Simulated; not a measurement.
Crystal: InPt.

```
Pt In
1.0
     1.58244    0.91362    4.32863
    -1.58244    0.91362    4.32863
     0.00000   -1.82725    4.32863
Pt In
1 1
Cartesian
  0.0000 0.0000 0.0000
  0.0000 0.0000 6.4930
```

The cell comes from a database or a generator and needn't be the stable form of this composition.

- Program: an electronic-structure code
- Task: relaxation of cell and atoms
- Functional: PBEsol0
- Potentials or basis: built-in PAW
- Cutoff: 420 eV (not typed: the program's choice for these potentials)
- k mesh: 5 × 5 × 5
- Occupations: fermi-dirac, width 0.05 eV
- Spin: no spin polarisation

At the start: volume 18.77 Å³/atom.

**Question.** How do energy, volume and symmetry change on relaxing?

**Answer.** It ends after 6 steps and the volume is 17.66 Å³/atom (-5.9 %); space group R-3m (No. 166, to 0.05 Å).

Step by step:
```
step  energy change (eV)  largest force (eV/Å)  volume (Å³)
   1              0.0000                0.0000        37.55
   2             -0.0021                0.0000        33.24
   3             -0.0707                0.0000        35.61
   4             -0.0721                0.0000        35.35
   5             -0.0721                0.0000        35.32
   6             -0.0710                0.0000        35.32
```

Final structure:
```
CELL_PARAMETERS angstrom
1.55743 0.89918 4.20326
-1.55743 0.89918 4.20326
0.00000 -1.79837 4.20326
ATOMIC_POSITIONS crystal
Pt 0.00000 0.00000 0.00000
In 0.50000 0.50000 0.50000
```

Caveat: the k mesh is coarse (spacing up to 0.47 Å⁻¹), so the values aren't converged, least of all with exact exchange; the plane-wave basis is chosen anew once the cell has moved, so the energies of steps on either side of that aren't comparable; the PAW data sets come from PBE, with cores solved anew for the run's functional, which leaves a small shift of forces and pressure.

The PBEsol0 cell relaxation behind this (2 atoms in its input) took 1.7 min (wall time) on one NVIDIA H100 GPU, with 2 threads of AMD EPYC 7R13 (Zen 3). The host was shared with other jobs. The program was a development build.
